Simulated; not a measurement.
# CaSe: elastic constants, part 3 of 4

Aim: the elastic tensor from the stress of slightly strained cells, and the moduli that follow. Runs: cell and atoms relaxed (PAW); elastic constants (PAW); in-plane strain -0.02, out-of-plane length and atoms relaxed (PAW); in-plane strain -0.01, out-of-plane length and atoms relaxed (PAW); in-plane strain -0.005, out-of-plane length and atoms relaxed (PAW); in-plane strain +0.005, out-of-plane length and atoms relaxed (PAW); in-plane strain +0.01, out-of-plane length and atoms relaxed (PAW); in-plane strain +0.02, out-of-plane length and atoms relaxed (PAW).

DFT PBEsol. Earlier steps stand in the parts before.

## (4) In-plane strain -0.02, out-of-plane length and atoms relaxed, PAW

The COD entry's cell or inner coordinates are ideal or old and differ from later refinements, so a difference from it is no clean test against experiment.

Input file input.yaml:

```yaml
crystal:
  lattice:
    - [2.87576157173, 2.87576157173, 0.0]
    - [-2.87576157173, 2.87576157173, 0.0]
    - [0.0, 2.87576157173, 2.9696639904]
  atoms:
    - { symbol: Ca, position: [0.0, 0.0, 0.0] }
    - { symbol: Se, position: [0.5, 0.5, 0.0] }
kpoints:
  mp_grid: { grid: [8, 8, 8] }
scf:
  occupations: { method: fixed }
hamiltonian:
  xc: pbesol
  pseudopotentials: { kind: paw }
relax:
  f_tol: 0.002
  max_steps: 80
  cell: { fix: [a, b, gamma] }
output:
  forces: true
  stress: true
```

Command:

```console
$ dft run input.yaml --threads 1 --pin off --max-ram 3072MiB --backend cpu --events-out ev --progress --plain --runs-dir out
```

Standard output:

```text
[... 7 set-up lines as earlier in the session ...]
Crystal: 2 atoms, lattice volume = 49.118 Å³
Basis set: ecut = 420 eV, 949 PW (Γ), exchange–correlation on 60×60×60 points (8 copies of the dense FFT grid, shifted against one another)
Bands: 17, of which v1, the nominal top of the filled ones, is band 13 counted from 1 (12 counted from 0)
[... 1 set-up line as earlier in the session ...]
Space group: I4/mmm (ITA 139), of the structure as read, at distance tolerance 3.7e-5 Å
k-points: 59 of 512
[... 10 set-up lines as earlier in the session ...]
SCF iter   1: F=—  HF=-7222.023548 eV  |F-HF|=—  |Δ(HF+E_count)|=         —  Δρ=2.82e-3  dr2=4.99e-3  ethr=1.77e-3  ⟨swp⟩=4.4  Hψ=4812  notcnv=0  defer=35
preconditioner: auto → none  [insulator: Δε(μ)=1.751 eV  Ē_g=9.072 eV  n_scr=14 (ndim 8)  ℏωp=15.0 eV  f_vac=0.000  ε∞_Penn≈3.7]
SCF iter   2: F=—  HF=-7222.021646 eV  |F-HF|=—  |Δ(HF+E_count)|=   1.90e-3  Δρ=1.04e-3  dr2=3.37e-4  ethr=1.92e-5  ⟨swp⟩=2.8  Hψ=2318  notcnv=0  defer=115
SCF iter   3: F=—  HF=-7222.021674 eV  |F-HF|=—  |Δ(HF+E_count)|=   2.73e-5  Δρ=3.69e-4  dr2=3.91e-5  ethr=1.30e-6  ⟨swp⟩=2.8  Hψ=1602  notcnv=0  defer=117
SCF iter   4: F=—  HF=-7222.021685 eV  |F-HF|=—  |Δ(HF+E_count)|=   1.12e-5  Δρ=8.22e-5  dr2=2.19e-6  ethr=1.50e-7  ⟨swp⟩=2.0  Hψ=1208  notcnv=0  defer=4
SCF iter   5: F=—  HF=-7222.021685 eV  |F-HF|=—  |Δ(HF+E_count)|=   2.35e-8  Δρ=1.22e-5  dr2=1.21e-7  ethr=8.41e-9  ⟨swp⟩=2.8  Hψ=1760  notcnv=0  defer=1
SCF iter   6: F=-7222.021685 eV  HF=-7222.021685 eV  |F-HF|=7.24e-10  |Δ(HF+E_count)|=   2.89e-8  Δρ=2.75e-6  dr2=2.06e-9  ethr=3.85e-10  ⟨swp⟩=4.0  Hψ=2969  notcnv=0
SCF 1 converged in 6 iterations: F = -7222.021685 eV  dr2 = 2.06e-9
relax step   1: F+E_penalty+E_count = -7222.02168468 eV  Δ(F+E_penalty+E_count) = +0.000e0 eV  max|allowed force component| = 4.970e-29 eV/Å  Δτ_max = 0.0000 Å  P = +1.701 GPa  Ω = 49.118 Å³  fix = [a, b, gamma]  reactions: a +2.859, b +2.859 GPa  (6 SCF iters, dr2 threshold 1.00e-7 eV, accepted)
Crystal: 2 atoms, lattice volume = 48.812 Å³
Basis set: ecut = 420 eV, 941 PW (Γ), exchange–correlation on 60×60×60 points (8 copies of the dense FFT grid, shifted against one another)
[... 2 set-up lines as earlier in the session ...]
iter 1 solved again at ethr=6.07e-7 eV; its pass at ethr=3.10e-3 eV (dr2=1.58e-4 eV) is discarded
SCF iter   1: F=—  HF=-7222.022309 eV  |F-HF|=—  |Δ(HF+E_count)|=         —  Δρ=5.13e-4  dr2=2.28e-4  ethr=6.07e-7  ⟨swp⟩=2.0  Hψ=5188  notcnv=0  defer=33
automatic band count: iteration 1 solves 16 bands in place of 17: the levels show a gap, and the empty bands left out lie too high to hold charge; the band table lists the bands solved (type scf.n_extra_bands for more)
preconditioner: auto → none  [insulator: Δε(μ)=1.759 eV  Ē_g=8.833 eV  n_scr=14 (ndim 8)  ℏωp=15.0 eV  f_vac=0.000  ε∞_Penn≈3.9]
SCF iter   2: F=—  HF=-7222.022227 eV  |F-HF|=—  |Δ(HF+E_count)|=   8.20e-5  Δρ=2.04e-4  dr2=2.44e-5  ethr=6.07e-7  ⟨swp⟩=2.1  Hψ=1454  notcnv=0  defer=59
SCF iter   3: F=—  HF=-7222.022220 eV  |F-HF|=—  |Δ(HF+E_count)|=   7.21e-6  Δρ=7.38e-5  dr2=3.19e-6  ethr=9.39e-8  ⟨swp⟩=2.5  Hψ=1653  notcnv=0  defer=59
SCF iter   4: F=-7222.022219 eV  HF=-7222.022219 eV  |F-HF|=4.56e-9  |Δ(HF+E_count)|=   6.98e-7  Δρ=1.64e-5  dr2=8.39e-8  ethr=7.69e-10  ⟨swp⟩=3.2  Hψ=3883  notcnv=0
SCF 2 converged in 4 iterations: F = -7222.022219 eV  dr2 = 8.39e-8
relax step   2: F+E_penalty+E_count = -7222.02221886 eV  Δ(F+E_penalty+E_count) = -5.342e-4 eV  max|allowed force component| = 2.268e-30 eV/Å  Δτ_max = 0.0000 Å  P = +2.023 GPa  Ω = 48.812 Å³  energy of the carried Pulay correction = +1.314e-5 eV  fix = [a, b, gamma]  reactions: a +2.993, b +2.993 GPa  (4 SCF iters, dr2 threshold 2.00e-7 eV, accepted)
Crystal: 2 atoms, lattice volume = 48.848 Å³
iter 1 solved again at ethr=8.92e-9 eV; its pass at ethr=3.10e-3 eV (dr2=2.32e-6 eV) is discarded
SCF iter   1: F=—  HF=-7222.022228 eV  |F-HF|=—  |Δ(HF+E_count)|=         —  Δρ=6.25e-5  dr2=3.28e-6  ethr=8.92e-9  ⟨swp⟩=2.0  Hψ=5014  notcnv=0  defer=12
automatic band count: iteration 1 solves 16 bands in place of 17: the levels show a gap, and the empty bands left out lie too high to hold charge; the band table lists the bands solved (type scf.n_extra_bands for more)
preconditioner: auto → none  [insulator: Δε(μ)=1.777 eV  Ē_g=8.843 eV  n_scr=14 (ndim 8)  ℏωp=15.0 eV  f_vac=0.000  ε∞_Penn≈3.9]
SCF iter   2: F=—  HF=-7222.022226 eV  |F-HF|=—  |Δ(HF+E_count)|=   1.40e-6  Δρ=2.20e-5  dr2=2.94e-7  ethr=8.92e-9  ⟨swp⟩=2.1  Hψ=1332  notcnv=0  defer=12
SCF iter   3: F=—  HF=-7222.022226 eV  |F-HF|=—  |Δ(HF+E_count)|=   1.15e-7  Δρ=7.08e-6  dr2=3.47e-8  ethr=1.13e-9  ⟨swp⟩=2.0  Hψ=1693  notcnv=0  defer=11
SCF iter   4: F=-7222.022226 eV  HF=-7222.022226 eV  |F-HF|=1.24e-10  |Δ(HF+E_count)|=   1.40e-8  Δρ=1.47e-6  dr2=6.64e-10  ethr=6.43e-11  ⟨swp⟩=4.1  Hψ=3259  notcnv=0
SCF 3 converged in 4 iterations: F = -7222.022226 eV  dr2 = 6.64e-10
relax step   3: F+E_penalty+E_count = -7222.02222607 eV  Δ(F+E_penalty+E_count) = -7.201e-6 eV  max|allowed force component| = 2.465e-31 eV/Å  Δτ_max = 0.0000 Å  P = +1.984 GPa  Ω = 48.848 Å³  energy of the carried Pulay correction = +1.160e-5 eV  fix = [a, b, gamma]  reactions: a +2.977, b +2.977 GPa  (4 SCF iters, dr2 threshold 1.67e-8 eV, accepted)
[... 1 set-up line as earlier in the session ...]
iter 1 solved again at ethr=2.59e-7 eV; its pass at ethr=3.10e-3 eV (dr2=6.72e-5 eV) is discarded
SCF iter   1: F=—  HF=-7222.022214 eV  |F-HF|=—  |Δ(HF+E_count)|=         —  Δρ=3.50e-6  dr2=1.35e-9  ethr=2.59e-7  ⟨swp⟩=2.5  Hψ=7122  notcnv=0  defer=99
eigensolver tolerance schedule: the retry pair's looser diagonalisation over-reported the residual by 49687.67 of it (diagonalisation noise at an unbounded share of the residual, at the tolerance the schedule requests for it); recorded, not acted on — ethr = c·dr2/N_el stays at c = 1.0e-1
preconditioner: auto → none  [insulator: Δε(μ)=1.775 eV  Ē_g=9.115 eV  n_scr=14 (ndim 8)  ℏωp=15.0 eV  f_vac=0.000  ε∞_Penn≈3.7]
SCF iter   2: F=—  HF=-7222.022214 eV  |F-HF|=—  |Δ(HF+E_count)|=   8.65e-8  Δρ=1.78e-6  dr2=2.78e-10  ethr=5.20e-12  ⟨swp⟩=3.2  Hψ=2343  notcnv=0  defer=13
SCF iter   3: F=—  HF=-7222.022214 eV  |F-HF|=—  |Δ(HF+E_count)|=  6.47e-10  Δρ=4.56e-7  dr2=3.48e-11  ethr=1.07e-12  ⟨swp⟩=2.6  Hψ=1740  notcnv=0  defer=13
SCF iter   4: F=-7222.022214 eV  HF=-7222.022214 eV  |F-HF|=1.82e-12  |Δ(HF+E_count)|=  3.27e-11  Δρ=1.21e-7  dr2=3.87e-12  ethr=1.00e-12  ⟨swp⟩=5.3  Hψ=3841  notcnv=0
SCF 4 converged in 4 iterations: F = -7222.022214 eV  dr2 = 3.87e-12
relax step   4: F+E_penalty+E_count = -7222.02221429 eV  Δ(F+E_penalty+E_count) = +1.178e-5 eV  max|allowed force component| = 1.159e-30 eV/Å  Δτ_max = 0.0000 Å  P = +1.984 GPa  Ω = 48.848 Å³  fix = [a, b, gamma]  reactions: a +2.977, b +2.977 GPa  stress off target by 3.27e-3 GPa on what of the cell is left free  SCF on the basis re-selected at this cell (its energy is not comparable with the rows above)  (4 SCF iters)
basis re-selected at this cell: Δ(F+E_penalty+E_count) = +1.178e-5 eV, ΔP = +0.000 GPa vs the last step (what re-selecting the basis moved, of the pressure what is left beyond the Pulay correction that the steps carried, after the strain that the cell walked since its last selection, with what the two solves' SCF thresholds leave and, on support functions, any second-order correction that the steps lacked; it is no measure of the basis error at this ecutwfc). This SCF's stress stands 3.27e-3 GPa from its target on what of the cell is left free (relax.cell.stress_tol is 5.00e-2 GPa) and its largest allowed force component is 1.16e-30 eV/Å (relax.f_tol is 2.00e-3 eV/Å): within both
SCF converged after 4 iterations
Free energy (F): -7222.022214 eV
Harris-Foulkes:  -7222.022214 eV  (|F-HF|=1.82e-12)
Internal energy: -7222.022214 eV  (E = F + TS)
E sigma→0 (E₀):  -7222.022214 eV
Fermi energy:    7.663190 eV
--- Per-component energies (eV) ---
  E_band       = -496.055260
  E_kinetic    = 399.768145
  E_local      = -3132.702141  (includes V_loc(G=0)·N_el)
  E_nonlocal   = -529.192453
  E_hartree    = 1441.407353
  E_xc         = -241.208799
  E_vxc        = -271.144347  (∫ρ·V_xc dr)
  E_paw        = -2703.912934  (= ΣΔE_a)
  E_vpaw       = 154.401498  (= ΣTr[D̂ρ^β])
  E_aug_tail   = -0.000614  (compensation charges beyond the density's cutoff)
  E_ewald      = -2457.308017
  E_core_change = 1.127245  (= ΣΔE_core)
  E_smearing   = -0.000000  (= −TS)
  E_closure    = -0.000000  (closes the sum)
  Σ components = -7222.022214   (vs F -7222.022214, Δ=0.00e0)
--- Forces (eV/Å), atoms counted from 1 ---
  atom   1  Ca    -0.00000000     0.00000000     0.00000000
  atom   2  Se     0.00000000     0.00000000     0.00000000
  max |Σ_I F_I| component: 2.02e-30 eV/Å
--- Stress (GPa, compression-positive) ---
        2.977282      -0.000000       0.000000
       -0.000000       2.977282       0.000000
        0.000000       0.000000      -0.003273
  P = ⅓ Tr σ = 1.9838 GPa (19.838 kbar)
--- Relaxed structure (3 steps of the walk, 3 accepted, 1 SCFs on fresh bases) ---
  F+E_penalty+E_count = -7222.02221429 eV   max|allowed force component| = 1.159e-30 eV/Å   (the final SCF, on the basis selected at the relaxed cell)
  cell:  # Å, volume = 48.8476 Å³
    - [2.87576157173, 2.87576157173, 0.0]
    - [-2.87576157173, 2.87576157173, 2.5709557164859376e-33]
    - [-1.327452645451468e-33, 2.87576157173, 2.953297365869049]
  atoms:
    - { symbol: Ca, position: [6.398731135609289e-36, -6.398731135753626e-36, -3.240081365244245e-49] }
    - { symbol: Se, position: [0.5, 0.5, 3.4211388289180104e-49] }
```

Wall time 6.3 s (1 thread of Intel Xeon Platinum 8488C (Sapphire Rapids), shared host); peak memory 0.4 GiB.

Relaxation path:

```tsv
step	energy from step 1 (eV/cell)	largest force component (eV/Å)	pressure (GPa)	volume (Å³)
1	0.0000	0.0000	1.70	49.12
2	-0.0005	0.0000	2.02	48.81
3	-0.0005	0.0000	1.98	48.85
4	-0.0005	0.0000	1.98	48.85
```

Step 1 is the start. Step 4 repeats the geometry before on a plane-wave basis chosen anew for that cell, so the energy can jump there without any move; the table keeps such jumps.

| input's cell | before | after | change |
| --- | --- | --- | --- |
| a (Å) | 4.067 | 4.067 | +0.0 % |
| b (Å) | 4.067 | 4.067 | +0.0 % |
| c (Å) | 4.134 | 4.122 | -0.3 % |
| α (°) | 60.53 | 60.44 | -0.09° |
| β (°) | 60.53 | 60.44 | -0.09° |
| volume (Å³/atom) | 24.56 | 24.42 | -0.6 % |

## (5) In-plane strain -0.01, out-of-plane length and atoms relaxed, PAW

Changes to input.yaml since step 4:

```diff
@@ -2,5 +2,5 @@
   lattice:
-    - [2.87576157173, 2.87576157173, 0.0]
-    - [-2.87576157173, 2.87576157173, 0.0]
-    - [0.0, 2.87576157173, 2.9696639904]
+    - [2.90510607757, 2.90510607757, 0.0]
+    - [-2.90510607757, 2.90510607757, 0.0]
+    - [0.0, 2.90510607757, 2.9520572869]
   atoms:
```

Command:

```console
$ dft run input.yaml --threads 1 --pin off --max-ram 3072MiB --backend cpu --events-out ev --progress --plain --runs-dir out
```

Standard output, cut to the lines that bear on the results:

```text
[...]
[... 4 set-up lines as earlier in the session ...]
[...]
Crystal: 2 atoms, lattice volume = 49.829 Å³
Basis set: ecut = 420 eV, 949 PW (Γ), exchange–correlation on 60×60×60 points (8 copies of the dense FFT grid, shifted against one another)
[...]
--- Relaxed structure (2 steps of the walk, 2 accepted, 1 SCFs on fresh bases) ---
  F+E_penalty+E_count = -7222.03573167 eV   max|allowed force component| = 4.733e-30 eV/Å   (the final SCF, on the basis selected at the relaxed cell)
  cell:  # Å, volume = 49.6723 Å³
    - [2.90510607757, 2.90510607757, 0.0]
    - [-2.90510607757, 2.90510607757, 0.0]
    - [0.0, 2.90510607757, 2.942796185348324]
  atoms:
    - { symbol: Ca, position: [-9.421036581988497e-49, 9.421036581988497e-49, 0.0] }
    - { symbol: Se, position: [0.5, 0.5, 0.0] }
```

It took 5.3 s on 1 thread of Intel Xeon Platinum 8488C (Sapphire Rapids), shared host; peak memory 0.4 GiB.

Relaxation path:

```tsv
step	energy from step 1 (eV/cell)	largest force component (eV/Å)	pressure (GPa)	volume (Å³)
1	0.0000	0.0000	0.78	49.83
2	-0.0002	0.0000	0.94	49.67
3	-0.0001	0.0000	0.94	49.67
```

Step 1 is the start. Step 3 repeats the geometry before on a plane-wave basis chosen anew for that cell, so the energy can jump there without any move; the table keeps such jumps.

| input's cell | before | after | change |
| --- | --- | --- | --- |
| a (Å) | 4.108 | 4.108 | +0.0 % |
| b (Å) | 4.108 | 4.108 | +0.0 % |
| c (Å) | 4.142 | 4.135 | -0.2 % |
| α (°) | 60.27 | 60.21 | -0.05° |
| β (°) | 60.27 | 60.21 | -0.05° |
| volume (Å³/atom) | 24.91 | 24.84 | -0.3 % |

## (6) In-plane strain -0.005, out-of-plane length and atoms relaxed, PAW

Changes to input.yaml since step 5:

```diff
@@ -2,5 +2,5 @@
   lattice:
-    - [2.90510607757, 2.90510607757, 0.0]
-    - [-2.90510607757, 2.90510607757, 0.0]
-    - [0.0, 2.90510607757, 2.9520572869]
+    - [2.91977833048, 2.91977833048, 0.0]
+    - [-2.91977833048, 2.91977833048, 0.0]
+    - [0.0, 2.91977833048, 2.94325393515]
   atoms:
```

Command:

```console
$ dft run input.yaml --threads 1 --pin off --max-ram 3072MiB --backend cpu --events-out ev --progress --plain --runs-dir out
```

Standard output:

```text
[... 7 set-up lines as earlier in the session ...]
Crystal: 2 atoms, lattice volume = 50.183 Å³
Basis set: ecut = 420 eV, 949 PW (Γ), exchange–correlation on 60×60×60 points (8 copies of the dense FFT grid, shifted against one another)
Bands: 17, of which v1, the nominal top of the filled ones, is band 13 counted from 1 (12 counted from 0)
[... 2 set-up lines as earlier in the session ...]
k-points: 59 of 512
[... 10 set-up lines as earlier in the session ...]
SCF iter   1: F=—  HF=-7222.040852 eV  |F-HF|=—  |Δ(HF+E_count)|=         —  Δρ=2.82e-3  dr2=5.15e-3  ethr=1.77e-3  ⟨swp⟩=4.2  Hψ=4834  notcnv=0  defer=28
preconditioner: auto → none  [insulator: Δε(μ)=1.819 eV  Ē_g=8.988 eV  n_scr=14 (ndim 8)  ℏωp=14.8 eV  f_vac=0.000  ε∞_Penn≈3.7]
SCF iter   2: F=—  HF=-7222.038862 eV  |F-HF|=—  |Δ(HF+E_count)|=   1.99e-3  Δρ=1.01e-3  dr2=3.44e-4  ethr=1.98e-5  ⟨swp⟩=2.8  Hψ=2301  notcnv=0  defer=116
SCF iter   3: F=—  HF=-7222.038890 eV  |F-HF|=—  |Δ(HF+E_count)|=   2.82e-5  Δρ=3.55e-4  dr2=3.27e-5  ethr=1.32e-6  ⟨swp⟩=3.0  Hψ=1623  notcnv=0  defer=117
SCF iter   4: F=—  HF=-7222.038901 eV  |F-HF|=—  |Δ(HF+E_count)|=   1.07e-5  Δρ=5.07e-5  dr2=7.47e-7  ethr=1.26e-7  ⟨swp⟩=2.0  Hψ=1191  notcnv=0
iter 5 did not close the SCF: its close was put off for the readings that it lacked (scf_convergence_deferred on its scf_iter line)
SCF iter   5: F=-7222.038901 eV  HF=-7222.038901 eV  |F-HF|=7.72e-8  |Δ(HF+E_count)|=   1.27e-7  Δρ=1.01e-5  dr2=8.72e-8  ethr=2.87e-9  ⟨swp⟩=2.0  Hψ=1770  notcnv=0
SCF iter   6: F=-7222.038901 eV  HF=-7222.038901 eV  |F-HF|=4.58e-10  |Δ(HF+E_count)|=   2.92e-8  Δρ=3.10e-6  dr2=3.19e-9  ethr=3.35e-10  ⟨swp⟩=2.3  Hψ=3341  notcnv=0
SCF 1 converged in 6 iterations: F = -7222.038901 eV  dr2 = 3.19e-9
relax step   1: F+E_penalty+E_count = -7222.03890069 eV  Δ(F+E_penalty+E_count) = +0.000e0 eV  max|allowed force component| = 4.142e-30 eV/Å  Δτ_max = 0.0000 Å  P = +0.366 GPa  Ω = 50.183 Å³  fix = [a, b, gamma]  reactions: a +0.636, b +0.636 GPa  (6 SCF iters, dr2 threshold 1.00e-7 eV, accepted)
Crystal: 2 atoms, lattice volume = 50.102 Å³
[... 2 set-up lines as earlier in the session ...]
iter 1 solved again at ethr=4.56e-8 eV; its pass at ethr=3.10e-3 eV (dr2=1.19e-5 eV) is discarded
SCF iter   1: F=—  HF=-7222.038952 eV  |F-HF|=—  |Δ(HF+E_count)|=         —  Δρ=1.35e-4  dr2=1.65e-5  ethr=4.56e-8  ⟨swp⟩=2.0  Hψ=5125  notcnv=0  defer=51
automatic band count: iteration 1 solves 16 bands in place of 17: the levels show a gap, and the empty bands left out lie too high to hold charge; the band table lists the bands solved (type scf.n_extra_bands for more)
preconditioner: auto → none  [insulator: Δε(μ)=1.851 eV  Ē_g=8.749 eV  n_scr=14 (ndim 8)  ℏωp=14.8 eV  f_vac=0.000  ε∞_Penn≈3.9]
SCF iter   2: F=—  HF=-7222.038946 eV  |F-HF|=—  |Δ(HF+E_count)|=   6.28e-6  Δρ=5.35e-5  dr2=1.79e-6  ethr=4.56e-8  ⟨swp⟩=2.0  Hψ=1312  notcnv=0  defer=56
SCF iter   3: F=—  HF=-7222.038945 eV  |F-HF|=—  |Δ(HF+E_count)|=   5.28e-7  Δρ=1.94e-5  dr2=2.29e-7  ethr=6.87e-9  ⟨swp⟩=2.5  Hψ=1655  notcnv=0  defer=54
SCF iter   4: F=-7222.038945 eV  HF=-7222.038945 eV  |F-HF|=1.58e-10  |Δ(HF+E_count)|=   5.54e-8  Δρ=4.38e-6  dr2=6.05e-9  ethr=2.95e-10  ⟨swp⟩=4.1  Hψ=3343  notcnv=0
SCF 2 converged in 4 iterations: F = -7222.038945 eV  dr2 = 6.05e-9
relax step   2: F+E_penalty+E_count = -7222.03894521 eV  Δ(F+E_penalty+E_count) = -4.452e-5 eV  max|allowed force component| = 3.254e-30 eV/Å  Δτ_max = 0.0000 Å  P = +0.450 GPa  Ω = 50.102 Å³  energy of the carried Pulay correction = +3.374e-6 eV  fix = [a, b, gamma]  reactions: a +0.668, b +0.668 GPa  (4 SCF iters, dr2 threshold 7.67e-8 eV, accepted)
[... 1 set-up line as earlier in the session ...]
iter 1 solved again at ethr=3.53e-7 eV; its pass at ethr=3.10e-3 eV (dr2=9.19e-5 eV) is discarded
SCF iter   1: F=—  HF=-7222.038943 eV  |F-HF|=—  |Δ(HF+E_count)|=         —  Δρ=4.53e-6  dr2=5.78e-9  ethr=3.53e-7  ⟨swp⟩=2.4  Hψ=7115  notcnv=0  defer=94
eigensolver tolerance schedule: the retry pair's looser diagonalisation over-reported the residual by 15888.39 of it (diagonalisation noise at an unbounded share of the residual, at the tolerance the schedule requests for it); recorded, not acted on — ethr = c·dr2/N_el stays at c = 1.0e-1
preconditioner: auto → none  [insulator: Δε(μ)=1.855 eV  Ē_g=9.017 eV  n_scr=14 (ndim 8)  ℏωp=14.8 eV  f_vac=0.000  ε∞_Penn≈3.7]
SCF iter   2: F=—  HF=-7222.038942 eV  |F-HF|=—  |Δ(HF+E_count)|=   1.06e-6  Δρ=2.31e-6  dr2=1.39e-9  ethr=2.22e-11  ⟨swp⟩=3.0  Hψ=2111  notcnv=0  defer=9
SCF iter   3: F=—  HF=-7222.038942 eV  |F-HF|=—  |Δ(HF+E_count)|=  4.22e-10  Δρ=5.58e-7  dr2=1.15e-10  ethr=5.33e-12  ⟨swp⟩=2.0  Hψ=1555  notcnv=0  defer=9
SCF iter   4: F=-7222.038942 eV  HF=-7222.038942 eV  |F-HF|=3.64e-12  |Δ(HF+E_count)|=  9.09e-12  Δρ=1.43e-7  dr2=8.50e-12  ethr=1.00e-12  ⟨swp⟩=6.0  Hψ=4453  notcnv=0
SCF 3 converged in 4 iterations: F = -7222.038942 eV  dr2 = 8.50e-12
relax step   3: F+E_penalty+E_count = -7222.03894202 eV  Δ(F+E_penalty+E_count) = +3.190e-6 eV  max|allowed force component| = 1.578e-30 eV/Å  Δτ_max = 0.0000 Å  P = +0.450 GPa  Ω = 50.102 Å³  fix = [a, b, gamma]  reactions: a +0.668, b +0.668 GPa  stress off target by 1.42e-2 GPa on what of the cell is left free  SCF on the basis re-selected at this cell (its energy is not comparable with the rows above)  (4 SCF iters)
basis re-selected at this cell: Δ(F+E_penalty+E_count) = +3.190e-6 eV, ΔP = -0.000 GPa vs the last step (what re-selecting the basis moved, of the pressure what is left beyond the Pulay correction that the steps carried, after the strain that the cell walked since its last selection, with what the two solves' SCF thresholds leave and, on support functions, any second-order correction that the steps lacked; it is no measure of the basis error at this ecutwfc). This SCF's stress stands 1.42e-2 GPa from its target on what of the cell is left free (relax.cell.stress_tol is 5.00e-2 GPa) and its largest allowed force component is 1.58e-30 eV/Å (relax.f_tol is 2.00e-3 eV/Å): within both
SCF converged after 4 iterations
Free energy (F): -7222.038942 eV
Harris-Foulkes:  -7222.038942 eV  (|F-HF|=3.64e-12)
Internal energy: -7222.038942 eV  (E = F + TS)
E sigma→0 (E₀):  -7222.038942 eV
Fermi energy:    7.349179 eV
--- Per-component energies (eV) ---
  E_band       = -503.852877
  E_kinetic    = 398.934355
  E_local      = -3164.707632  (includes V_loc(G=0)·N_el)
  E_nonlocal   = -529.173650
  E_hartree    = 1453.759105
  E_xc         = -240.866897
  E_vxc        = -270.690827  (∫ρ·V_xc dr)
  E_paw        = -2703.969585  (= ΣΔE_a)
  E_vpaw       = 154.267222  (= ΣTr[D̂ρ^β])
  E_aug_tail   = -0.000617  (compensation charges beyond the density's cutoff)
  E_ewald      = -2437.141267
  E_core_change = 1.127245  (= ΣΔE_core)
  E_smearing   = -0.000000  (= −TS)
  E_closure    = -0.000000  (closes the sum)
  Σ components = -7222.038942   (vs F -7222.038942, Δ=0.00e0)
--- Forces (eV/Å), atoms counted from 1 ---
  atom   1  Ca     0.00000000     0.00000000     0.00000000
  atom   2  Se    -0.00000000    -0.00000000     0.00000000
  max |Σ_I F_I| component: 3.16e-30 eV/Å
--- Stress (GPa, compression-positive) ---
        0.667988      -0.000000       0.000000
       -0.000000       0.667988       0.000000
        0.000000       0.000000       0.014202
  P = ⅓ Tr σ = 0.4501 GPa (4.501 kbar)
--- Relaxed structure (2 steps of the walk, 2 accepted, 1 SCFs on fresh bases) ---
  F+E_penalty+E_count = -7222.03894202 eV   max|allowed force component| = 1.578e-30 eV/Å   (the final SCF, on the basis selected at the relaxed cell)
  cell:  # Å, volume = 50.1015 Å³
    - [2.91977833048, 2.91977833048, 0.0]
    - [-2.91977833048, 2.91977833048, 0.0]
    - [0.0, 2.91977833048, 2.9384708740129324]
  atoms:
    - { symbol: Ca, position: [-1.0545406525844138e-48, -2.6949372232712798e-48, 0.0] }
    - { symbol: Se, position: [0.5, 0.5, 0.0] }
```

Wall time 5.1 s (1 thread of Intel Xeon Platinum 8488C (Sapphire Rapids), shared host); peak memory 0.41 GiB.

The steps of the relaxation:

```tsv
step	energy from step 1 (eV/cell)	largest force component (eV/Å)	pressure (GPa)	volume (Å³)
1	0.0000	0.0000	0.37	50.18
2	0.0000	0.0000	0.45	50.10
3	0.0000	0.0000	0.45	50.10
```

Step 1 is the start. Step 3 repeats the geometry before on a plane-wave basis chosen anew for that cell, so the energy can jump there without any move; the table keeps such jumps.

| input's cell | before | after | change |
| --- | --- | --- | --- |
| a (Å) | 4.129 | 4.129 | +0.0 % |
| b (Å) | 4.129 | 4.129 | +0.0 % |
| c (Å) | 4.146 | 4.142 | -0.1 % |
| α (°) | 60.13 | 60.11 | -0.03° |
| β (°) | 60.13 | 60.11 | -0.03° |
| volume (Å³/atom) | 25.09 | 25.05 | -0.2 % |

(Continued in part 4 of 4.)
